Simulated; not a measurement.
# CO on CoPtO2 (001), part 3 of 4

Aim: for CoPtO2, prepare the clean (001) slab, then find where and how strongly CO adsorbs.

DFT PBEsol, scalar-relativistic, plane waves, PAW.

## 7. CO put at a bridge (O-O) site

input.yaml, as its differences from that of step 5:

```diff
@@ -13,4 +13,4 @@
     - { symbol: O, position: [0.3333333333, 0.6666666667, 0.5822001984] }
-    - { symbol: C, position: [0.3333333333, 0.6666666667, 0.6351039628] }
-    - { symbol: O, position: [0.3333333333, 0.6666666667, 0.6762116175] }
+    - { symbol: C, position: [0.8333333333, 0.6666666667, 0.6193758166] }
+    - { symbol: O, position: [0.8333333333, 0.6666666667, 0.6604834713] }
 basis:
```

Run with:

```bash
> dft run input.yaml --threads 2 --pin off --max-ram 5120MiB --backend cpu --events-out ev --progress --plain --runs-dir out
```

The program printed:

```text
Warning: RAYON_NUM_THREADS=2 ignored (pool sized by the plan → 2); use --threads N
Engine: dft, x86_64-unknown-linux-gnu
Pseudopotentials: kind: paw
Pseudopotential: O, paw, valence charge 6, recommended cutoff 420 eV (normal), O.paw
Pseudopotential: Co, paw, valence charge 17, recommended cutoff 420 eV (normal), Co.paw
Pseudopotential: Pt, paw, valence charge 18, recommended cutoff 420 eV (normal), Pt.paw
Pseudopotential: C, paw, valence charge 4, recommended cutoff 420 eV (normal), C.paw
Functional definition: PBEsol
  exchange = pbesol_x
  correlation = pbesol_c
Crystal: 9 atoms, lattice volume = 191.326 Å³
Basis set: ecut = 420 eV, 3777 PW (Γ), exchange–correlation on 40×40×384 points (8 copies of the dense FFT grid, shifted against one another)
Bands: 52, of which v1, the nominal top of the filled ones, is band 43 counted from 1 (42 counted from 0)
Symmetry: 2 space group operations
Space group: Cm (ITA 8), of the structure as read, at distance tolerance 5.8e-5 Å
k-points: 43 of 144 (time reversal used)
Non-local potential: O, projectors of the file, l = 0: 2, l = 1: 2, l = 2: 1
Non-local potential: Co, projectors of the file, l = 0: 3, l = 1: 2, l = 2: 3, l = 3: 1
Non-local potential: Pt, projectors of the file, l = 0: 3, l = 1: 2, l = 2: 2, l = 3: 1
Non-local potential: C, projectors of the file, l = 0: 2, l = 1: 2, l = 2: 1
PAW form: soft (Blöchl's): semilocal exchange-correlation on the pseudo side does not see the compensation charge
PAW frozen core: O, regenerated for the run's functional, and the local potential with it (the file was generated under x = pbe(κ = 0.804, μ = 0.2195149727645171), c = pbe(β = 0.06672455060314922))
PAW frozen core: Co, regenerated for the run's functional, and the local potential with it (the file was generated under x = pbe(κ = 0.804, μ = 0.2195149727645171), c = pbe(β = 0.06672455060314922))
PAW frozen core: Pt, regenerated for the run's functional, and the local potential with it (the file was generated under x = pbe(κ = 0.804, μ = 0.2195149727645171), c = pbe(β = 0.06672455060314922))
PAW frozen core: C, regenerated for the run's functional, and the local potential with it (the file was generated under x = pbe(κ = 0.804, μ = 0.2195149727645171), c = pbe(β = 0.06672455060314922))
PAW one-centre angular grid: O, 110 points (default); XC on 64 Gauss nodes
PAW one-centre angular grid: Co, 590 points (default); XC on 64 Gauss nodes
PAW one-centre angular grid: Pt, 590 points (default); XC on 64 Gauss nodes
PAW one-centre angular grid: C, 110 points (default); XC on 64 Gauss nodes
Initial density: superposition of atomic densities (neutral atoms: chi_scale 0, normalization atom), corrected by the library's trained network
Initial wavefunctions: pseudopotential atomic-orbital guess
Functional: x = pbesol(κ = 0.804, μ = 0.12345679012345678), c = pbesol(β = 0.046)
SCF iter   1: F=—  HF=-25612.544447 eV  |F-HF|=—  |Δ(HF+E_count)|=         —  Δρ=2.00e-2  dr2=1.38e0  ethr=1.77e-3  p=0.062 e·Å  D=5.85e-2 V/Å  ΔV_dip=-1.64 eV  dr2_dipole=3.80e-2  V_vac-E_F(+/−)=6.13/7.76 eV  ⟨swp⟩=9.2  Hψ=10717  notcnv=0
efield: sawtooth ramp at fractional position 0.9622 (placed from the atoms, in the widest stretch of the axis that holds none; the zero of the levels goes with the place), width 0.0400; the density the first Hamiltonian is built on has a dipole p = 0.062 e·Å; the dipole correction subtracts the counter field D = 5.85e-2 V/Å, which shifts the + side's vacuum level by -1.64 eV against the − side's; the planar-averaged density in the ramp window peaks in size at 2.8e-5 e/Å³
preconditioner: auto → LDOS  [metal: Δε(μ)=0.007 eV  Ē_g=10.165 eV  σ=0.100 eV  W_gap=0.04  n_scr=20 (ndim 8)  ℏωp=21.1 eV  f_vac=0.568  D(μ)=4.55/eV (n_scr^D=18)  β→1.0]
SCF iter   2: F=—  HF=-25612.498761 eV  |F-HF|=—  |Δ(HF+E_count)|=   4.57e-2  Δρ=1.84e-2  dr2=5.35e-1  ethr=1.60e-3  p=0.080 e·Å  D=7.60e-2 V/Å  ΔV_dip=-2.13 eV  dr2_dipole=9.01e-8  V_vac-E_F(+/−)=5.64/7.77 eV  ⟨swp⟩=2.8  Hψ=3986  notcnv=0  defer=71
SCF iter   3: F=—  HF=-25612.408716 eV  |F-HF|=—  |Δ(HF+E_count)|=   9.00e-2  Δρ=6.73e-3  dr2=1.05e-1  ethr=6.22e-4  p=0.065 e·Å  D=6.17e-2 V/Å  ΔV_dip=-1.73 eV  dr2_dipole=1.91e-3  V_vac-E_F(+/−)=6.02/7.75 eV  ⟨swp⟩=2.2  Hψ=3705  notcnv=0  defer=71
SCF iter   4: F=—  HF=-25612.400629 eV  |F-HF|=—  |Δ(HF+E_count)|=   8.09e-3  Δρ=2.68e-3  dr2=1.57e-2  ethr=1.22e-4  p=0.066 e·Å  D=6.28e-2 V/Å  ΔV_dip=-1.76 eV  dr2_dipole=2.02e-3  V_vac-E_F(+/−)=5.98/7.74 eV  ⟨swp⟩=2.0  Hψ=3762  notcnv=0  defer=70
SCF iter   5: F=—  HF=-25612.400940 eV  |F-HF|=—  |Δ(HF+E_count)|=   3.11e-4  Δρ=1.78e-3  dr2=6.60e-3  ethr=1.83e-5  p=0.065 e·Å  D=6.14e-2 V/Å  ΔV_dip=-1.72 eV  dr2_dipole=2.15e-4  V_vac-E_F(+/−)=6.01/7.72 eV  ⟨swp⟩=1.1  Hψ=2193  notcnv=0  defer=70
SCF iter   6: F=—  HF=-25612.401373 eV  |F-HF|=—  |Δ(HF+E_count)|=   4.33e-4  Δρ=1.36e-3  dr2=3.47e-3  ethr=7.68e-6  p=0.065 e·Å  D=6.17e-2 V/Å  ΔV_dip=-1.73 eV  dr2_dipole=3.03e-5  V_vac-E_F(+/−)=5.98/7.71 eV  ⟨swp⟩=1.0  Hψ=2177  notcnv=0  defer=70
SCF iter   7: F=—  HF=-25612.401796 eV  |F-HF|=—  |Δ(HF+E_count)|=   4.23e-4  Δρ=5.18e-4  dr2=4.05e-4  ethr=4.04e-6  p=0.063 e·Å  D=6.00e-2 V/Å  ΔV_dip=-1.68 eV  dr2_dipole=2.71e-9  V_vac-E_F(+/−)=6.00/7.68 eV  ⟨swp⟩=2.0  Hψ=2584  notcnv=0  defer=70
SCF iter   8: F=—  HF=-25612.401938 eV  |F-HF|=—  |Δ(HF+E_count)|=   1.42e-4  Δρ=1.36e-4  dr2=5.34e-5  ethr=4.71e-7  p=0.063 e·Å  D=5.99e-2 V/Å  ΔV_dip=-1.67 eV  dr2_dipole=1.76e-6  V_vac-E_F(+/−)=5.99/7.67 eV  ⟨swp⟩=2.0  Hψ=3180  notcnv=0  defer=70
SCF iter   9: F=-25612.401945 eV  HF=-25612.401954 eV  |F-HF|=8.73e-6  |Δ(HF+E_count)|=   1.60e-5  Δρ=5.84e-5  dr2=1.25e-5  ethr=2.62e-8  p=0.063 e·Å  D=5.97e-2 V/Å  ΔV_dip=-1.67 eV  dr2_dipole=1.24e-6  V_vac-E_F(+/−)=5.99/7.66 eV  ⟨swp⟩=24.5  Hψ=25925  notcnv=0
SCF 1 converged in 9 iterations: F = -25612.401945 eV  dr2 = 1.25e-5
relax step   1: F+E_penalty+E_count = -25612.40194510 eV  Δ(F+E_penalty+E_count) = +0.000e0 eV  max|allowed force component| = 2.570e0 eV/Å  Δτ_max = 0.0000 Å  (9 SCF iters, dr2 threshold 2.25e-5 eV, accepted)
[... from here on, the SCF cycles and remarks between the steps are left out ...]
relax step   2: F+E_penalty+E_count = -25612.59142279 eV  Δ(F+E_penalty+E_count) = -1.895e-1 eV  max|allowed force component| = 1.994e0 eV/Å  Δτ_max = 0.1499 Å  (6 SCF iters, dr2 threshold 1.00e-4 eV, accepted)
relax step   3: F+E_penalty+E_count = -25612.90696933 eV  Δ(F+E_penalty+E_count) = -3.155e-1 eV  max|allowed force component| = 1.755e0 eV/Å  Δτ_max = 0.1949 Å  (8 SCF iters, dr2 threshold 1.00e-4 eV, accepted)
relax step   4: F+E_penalty+E_count = -25613.23461903 eV  Δ(F+E_penalty+E_count) = -3.276e-1 eV  max|allowed force component| = 3.426e0 eV/Å  Δτ_max = 0.1963 Å  (11 SCF iters, dr2 threshold 1.00e-4 eV, accepted)
relax step   5: F+E_penalty+E_count = -25613.55146451 eV  Δ(F+E_penalty+E_count) = -3.168e-1 eV  max|allowed force component| = 2.631e0 eV/Å  Δτ_max = 0.1969 Å  (10 SCF iters, dr2 threshold 1.00e-4 eV, accepted)
relax step   6: F+E_penalty+E_count = -25613.94446884 eV  Δ(F+E_penalty+E_count) = -3.930e-1 eV  max|allowed force component| = 1.806e0 eV/Å  Δτ_max = 0.1946 Å  (9 SCF iters, dr2 threshold 1.00e-4 eV, accepted)
relax step   7: F+E_penalty+E_count = -25614.14903453 eV  Δ(F+E_penalty+E_count) = -2.046e-1 eV  max|allowed force component| = 8.056e-1 eV/Å  Δτ_max = 0.1948 Å  (8 SCF iters, dr2 threshold 1.00e-4 eV, accepted)
relax step   8: F+E_penalty+E_count = -25614.25537727 eV  Δ(F+E_penalty+E_count) = -1.063e-1 eV  max|allowed force component| = 5.636e-1 eV/Å  Δτ_max = 0.2000 Å  (7 SCF iters, dr2 threshold 1.00e-4 eV, accepted)
relax step   9: F+E_penalty+E_count = -25614.33896695 eV  Δ(F+E_penalty+E_count) = -8.359e-2 eV  max|allowed force component| = 3.151e-1 eV/Å  Δτ_max = 0.2000 Å  (7 SCF iters, dr2 threshold 6.32e-5 eV, accepted)
relax step  10: F+E_penalty+E_count = -25614.39975745 eV  Δ(F+E_penalty+E_count) = -6.079e-2 eV  max|allowed force component| = 2.019e-1 eV/Å  Δτ_max = 0.2000 Å  (7 SCF iters, dr2 threshold 3.10e-5 eV, accepted)
relax step  11: F+E_penalty+E_count = -25614.44052507 eV  Δ(F+E_penalty+E_count) = -4.077e-2 eV  max|allowed force component| = 2.413e-1 eV/Å  Δτ_max = 0.2000 Å  (8 SCF iters, dr2 threshold 1.27e-5 eV, accepted)
relax step  12: F+E_penalty+E_count = -25614.46015577 eV  Δ(F+E_penalty+E_count) = -1.963e-2 eV  max|allowed force component| = 1.224e0 eV/Å  Δτ_max = 0.2000 Å  (7 SCF iters, dr2 threshold 2.39e-5 eV, accepted)
relax step  13: F+E_penalty+E_count = -25614.48004423 eV  Δ(F+E_penalty+E_count) = -1.989e-2 eV  max|allowed force component| = 8.634e-2 eV/Å  Δτ_max = 0.1940 Å  (7 SCF iters, dr2 threshold 1.00e-4 eV, accepted)
relax step  14: F+E_penalty+E_count = -25614.48277684 eV  Δ(F+E_penalty+E_count) = -2.733e-3 eV  max|allowed force component| = 1.095e-1 eV/Å  Δτ_max = 0.0724 Å  (10 SCF iters, accepted)
relax step  15: F+E_penalty+E_count = -25614.48620140 eV  Δ(F+E_penalty+E_count) = -3.425e-3 eV  max|allowed force component| = 5.582e-2 eV/Å  Δτ_max = 0.1842 Å  (12 SCF iters, accepted)
relax step  16: F+E_penalty+E_count = -25614.48620273 eV  Δ(F+E_penalty+E_count) = -1.330e-6 eV  max|allowed force component| = 5.599e-2 eV/Å  Δτ_max = 0.0001 Å  (2 SCF iters, accepted)
relax step  17: F+E_penalty+E_count = -25614.48685087 eV  Δ(F+E_penalty+E_count) = -6.481e-4 eV  max|allowed force component| = 3.772e-2 eV/Å  Δτ_max = 0.0954 Å  (9 SCF iters, accepted)
relax step  18: F+E_penalty+E_count = -25614.48705763 eV  Δ(F+E_penalty+E_count) = -2.068e-4 eV  max|allowed force component| = 2.163e-2 eV/Å  Δτ_max = 0.0517 Å  (9 SCF iters, accepted)
relax step  19: F+E_penalty+E_count = -25614.48720612 eV  Δ(F+E_penalty+E_count) = -1.485e-4 eV  max|allowed force component| = 9.432e-3 eV/Å  Δτ_max = 0.0695 Å  (8 SCF iters, accepted)
relax step  20: F+E_penalty+E_count = -25614.48727559 eV  Δ(F+E_penalty+E_count) = -6.947e-5 eV  max|allowed force component| = 1.310e-2 eV/Å  Δτ_max = 0.0483 Å  (8 SCF iters, accepted)
relax step  21: F+E_penalty+E_count = -25614.48739573 eV  Δ(F+E_penalty+E_count) = -1.201e-4 eV  max|allowed force component| = 1.742e-2 eV/Å  Δτ_max = 0.0926 Å  (7 SCF iters, accepted)
WARN: The output density's exchange-correlation potential varies sharply where the density is thin. Do not read a vacuum level from v_tot or v_xc, or from such a field of the output density. On a cell that repeats whose density bears no net charge and no dipole along the vacuum's axis use v_es (v_loc + v_h of the components); under efield.dipole_correction with no amplitude use v_es + v_field, which holds any external_charges[].barrier, or the levels of the report's work_function block, which leave it out; under a non-zero efield.amplitude the vacuum is tilted and has no level; on a cell that repeats and bears such a dipole with no correction it is tilted too, and efield.dipole_correction with no amplitude gives each side of its ramp a level where efield: is served; in a cell that repeats whose density bears a net charge (total_charge, or a fill off its count) it is curved and has none; of a slab under crystal.periodic whose density bears no net charge use v_es, which has a level on each side, short of where the two are joined; of another it falls or rises all the way out and has none; of a slab beside external_charges read slab_vacuum_level instead, which it has where they leave it neutral. The grid or the basis barely resolves most such structure, and the values can differ between equally converged runs; as a rule a tighter scf.convergence.dr2_threshold does not remove it. Where the density itself ripples (under the LDA too) a higher basis.ecutwfc lessens it. The files hold the spikes' plane waves up to the density's cutoff. Files: v_tot_of_output_density and the like, and their columns of v_z.tsv (output.write_potential); v_xc_of_output_density and the like, and their columns of v_comp_z.tsv (output.write_potential_components). Measured: with its Gaussian average of σ = 0.25 Å subtracted twice, the exchange-correlation potential is over 0.1 eV at 343 of the grid points where the equally averaged density (valence and model cores) is under 1e-3 e/Å³, and 0.237 eV at the most among them, at an averaged density of 6.0e-7 e/Å³. The input density's (outcome.potential() and, of a run that writes arrays, v_tot and v_xc) is over 0.1 eV, so measured, at 573 points of its own thin density, 0.192 eV at the most. See output.write_potential in the manual, Limitations
SCF converged after 7 iterations
Free energy (F): -25614.487396 eV
Harris-Foulkes:  -25614.487396 eV  (|F-HF|=1.02e-7)
Internal energy: -25614.447915 eV  (E = F + TS)
E sigma→0 (E₀):  -25614.467656 eV
Entropy (-TS):   -0.039480 eV (-4.387 meV/atom)
Fermi energy:    1.441134 eV
Dipole field:    D = 0.041977 V/Å  (p = 0.044384 e·Å, saw-weighted, corrected)
Work function:   Φ+ = 6.4871 eV   Φ− = 7.6614 eV
Levels:          The Fermi level and band energies are counted from a zero that moves with the ramp; work functions are not
--- Per-component energies (eV) ---
  E_band       = -1873.399138
  E_kinetic    = 2488.863662
  E_local      = -162112.805591  (includes V_loc(G=0)·N_el)
  E_nonlocal   = 1382.677998
  E_hartree    = 79512.821610
  E_xc         = -979.575679
  E_vxc        = -1227.218059  (∫ρ·V_xc dr)
  E_paw        = -13127.969087  (= ΣΔE_a)
  E_vpaw       = -1431.215251  (= ΣTr[D̂ρ^β])
  E_aug_tail   = 0.011900  (compensation charges beyond the density's cutoff)
  E_efield     = 0.000932  (sawtooth field / dipole correction)
  E_vefield    = 0.606177  (∫n·V_field dr)
  E_ewald      = 67220.664981
  E_core_change = 0.861360  (= ΣΔE_core)
  E_smearing   = -0.039480  (= −TS)
  E_closure    = -0.000000  (closes the sum)
  Σ components = -25614.487396   (vs F -25614.487396, Δ=0.00e0)
--- Forces (eV/Å), atoms counted from 1 ---
  atom   1  O     -0.00000000     0.00061276     1.33417290
  atom   2  Co     0.00000000    -0.00139409    -1.62570198
  atom   3  O     -0.00000000     0.00337457     0.29753269
  atom   4  Pt    -0.00000000     0.00226099    -0.01648562
  atom   5  O      0.00000000    -0.00098647     0.00572274
  atom   6  Co     0.00000000    -0.00520781     0.00760201
  atom   7  O     -0.00000000     0.00284312     0.00050261
  atom   8  C     -0.00000000     0.00066160    -0.01742279
  atom   9  O      0.00000000    -0.00215950     0.01412223
  max |Σ_I F_I| component: 4.48e-5 eV/Å
--- Band table (eV; the first three rows and the last of 43) ---
  k-point 0: bands = ["-97.3344", "-93.6994", "-93.5602", "-57.0978", "-57.0978", "-57.0754", "-56.9654", "-56.9410", "-56.9410", "-51.8095", "-51.2111", "-51.2111", "-22.1182", "-19.3480", "-19.1044", "-16.9520", "-16.6339", "-7.2827", "-7.0041", "-5.7489", "-5.4522", "-4.5397", "-4.5393", "-4.2999", "-4.2999", "-3.2514", "-2.9759", "-2.9758", "-2.2392", "-1.8501", "-1.8500", "-1.4384", "-1.4378", "-1.4063", "-0.7103", "-0.7099", "0.0267", "0.0273", "0.1480", "0.1480", "0.7403", "0.7404", "1.3728", "1.4754", "3.8821", "3.8825", "4.0465", "4.0469", "5.1702", "6.6575", "7.7499", "7.8817"]
[... 3 lines left out ...]
--- Relaxed structure (21 steps of the walk, 21 accepted, 0 SCFs on fresh bases) ---
  F+E_penalty+E_count = -25614.48739573 eV   max|allowed force component| = 1.742e-2 eV/Å
  atoms:
    - { symbol: O, position: [5.551115123125783e-17, 0.0, 0.3038391874] }
    - { symbol: Co, position: [0.33333333335000004, 0.6666666667000001, 0.3382704547] }
    - { symbol: O, position: [0.6666666666500001, 0.33333333330000003, 0.372701722] }
    - { symbol: Pt, position: [0.667225680094152, 0.33445136018830407, 0.4439177688548613] }
    - { symbol: O, position: [0.6679511071671891, 0.33590221433437806, 0.5150498670404035] }
    - { symbol: Co, position: [0.001360577492644536, 0.002721154985288961, 0.5507207560006896] }
    - { symbol: O, position: [0.3346732091136901, 0.66934641822738, 0.5821586990778724] }
    - { symbol: C, position: [0.6970891241939293, 0.39417824838785875, 0.696233295029559] }
    - { symbol: O, position: [0.6985106580002821, 0.39702131600056445, 0.7367445460545875] }
```

Run time: 4.9 min. Hardware: 2 threads of Intel Xeon 6975P-C (Granite Rapids), shared host; peak memory 0.7 GiB.

Relaxation path:

```
step  E - E(step 1) (eV/cell)  largest force component (eV/Å)
   1                   0.0000                          2.5704
   2                  -0.1895                          1.9936
   3                  -0.5050                          1.7550
   4                  -0.8327                          3.4260
   5                  -1.1495                          2.6315
   6                  -1.5425                          1.8059
   7                  -1.7471                          0.8056
   8                  -1.8534                          0.5636
   9                  -1.9370                          0.3151
  10                  -1.9978                          0.2019
  11                  -2.0386                          0.2413
  12                  -2.0582                          1.2238
  13                  -2.0781                          0.0863
  14                  -2.0808                          0.1095
  15                  -2.0843                          0.0558
  16                  -2.0843                          0.0560
  17                  -2.0849                          0.0377
  18                  -2.0851                          0.0216
  19                  -2.0853                          0.0094
  20                  -2.0853                          0.0131
  21                  -2.0855                          0.0174
```

Step 1 is the start.

This gives work function 6.49 eV (top face), 7.66 eV (bottom face); dipole along +c 0.044 e·Å per cell.

Plane-averaged electrostatic potential energy of an electron across the slab, counted from the Fermi level:

z (Å), V (eV) and a bar:
```
     2.62       7.66 ##############################
     3.21       7.66 ##############################
     3.50       7.66 ##############################
     4.08       7.66 ##############################
     4.66       7.66 ##############################
     4.95       7.66 ##############################
     5.54       7.66 ##############################
     6.12       7.66 ##############################
     6.41       7.65 ##############################
     6.99       7.56 ##############################
     7.58       6.78 #############################
     7.87       4.59 ###########################
     8.45      -6.25 ################
     9.03     -12.81 #########
     9.33     -15.37 #######
     9.91     -13.14 #########
    10.49      -7.38 ###############
    10.78      -3.30 ###################
    11.36       0.59 #######################
    11.95     -14.86 #######
    12.24     -22.21 
    12.82     -16.94 #####
    13.40      -0.17 ######################
    13.70       1.69 ########################
    14.28      -6.45 ################
    14.86     -11.69 ###########
    15.44     -16.21 ######
    15.74     -15.07 #######
    16.32      -7.65 ###############
    16.90       3.80 ##########################
    17.19       6.28 #############################
    17.78       7.05 #############################
    18.36       6.41 #############################
    18.65       4.99 ###########################
    19.23      -5.90 ################
    19.82      -5.23 #################
    20.11      -2.62 ####################
    20.69      -4.96 #################
    21.27       4.31 ###########################
    21.56       5.89 ############################
    22.15       6.43 #############################
    22.73       6.48 #############################
    23.02       6.48 #############################
    23.60       6.49 #############################
    24.19       6.49 #############################
    24.48       6.49 #############################
    25.06       6.49 #############################
    25.64       6.49 #############################
    25.94       6.49 #############################
    26.52       6.49 #############################
```

Axes a, b and c in the maps are those of this run's conventional cell (a, b, c = 4.867, 2.810, 27.975 Å).

Density in a lattice plane of the grid's cell (edges 4.87 and 27.98 Å, at 0.000 of the third edge), which holds O and Co and Pt and C.

Values in e/Å³, 12 rows by 6 columns:
```
 0.00  0.00  0.00  0.00  0.00  0.00
 0.00  0.00  0.00  0.00  0.00  0.00
 0.03  0.04  0.03  0.18  4.44  0.86
 0.03  0.04  0.03  0.10  0.58  0.23
 0.58  0.86  7.40  0.66  0.06  0.19
 0.10  0.10  0.06  0.40  3.92  0.49
 0.13  0.17  0.14  0.51  2.23  0.54
 0.75  1.12 41.77  0.96  0.23  0.29
 0.02  0.01  0.00  0.00  0.00  0.01
 0.00  0.00  0.00  0.00  0.00  0.00
 0.00  0.00  0.00  0.00  0.00  0.00
 0.00  0.00  0.00  0.00  0.00  0.00
```
Columns run along the first of these edges and rows up along the second, over one cell in 6 and 12 even steps from the bottom left corner. Atoms in the plane (fractional): O at (0.00, 0.30), Co at (0.33, 0.34), O at (0.67, 0.37), Pt at (0.67, 0.44), O at (0.67, 0.52), Co at (0.00, 0.55), O at (0.33, 0.58), C at (0.70, 0.70), O at (0.70, 0.74).

ELF in the same plane.

Values, 12 rows by 6 columns:
```
0.00 0.00 0.00 0.00 0.00 0.00
0.00 0.00 0.00 0.00 0.00 0.00
0.01 0.01 0.01 0.56 0.84 0.83
0.02 0.04 0.02 0.67 0.99 0.95
0.20 0.62 0.34 0.66 0.02 0.10
0.05 0.04 0.02 0.49 0.74 0.53
0.16 0.17 0.15 0.30 0.29 0.30
0.56 0.18 0.97 0.23 0.16 0.15
0.33 0.07 0.00 0.00 0.00 0.07
0.00 0.00 0.00 0.00 0.00 0.00
0.00 0.00 0.00 0.00 0.00 0.00
0.00 0.00 0.00 0.00 0.00 0.00
```
Columns run along the first of these edges and rows up along the second, over one cell in 6 and 12 even steps from the bottom left corner. Atoms in the plane (fractional): O at (0.00, 0.30), Co at (0.33, 0.34), O at (0.67, 0.37), Pt at (0.67, 0.44), O at (0.67, 0.52), Co at (0.00, 0.55), O at (0.33, 0.58), C at (0.70, 0.70), O at (0.70, 0.74).

Both are smooth fields of the valence electrons: close to the nuclei they are not physical.

Outside the cores ELF peaks at 1.00 beside C, off the lines to its neighbours, 0.9 Å from C; 0.92 beside O, off the lines to its neighbours, 0.7 Å from O; 0.86 on the O–Co line, 0.6 Å from O.

[end of part 3 of 4]
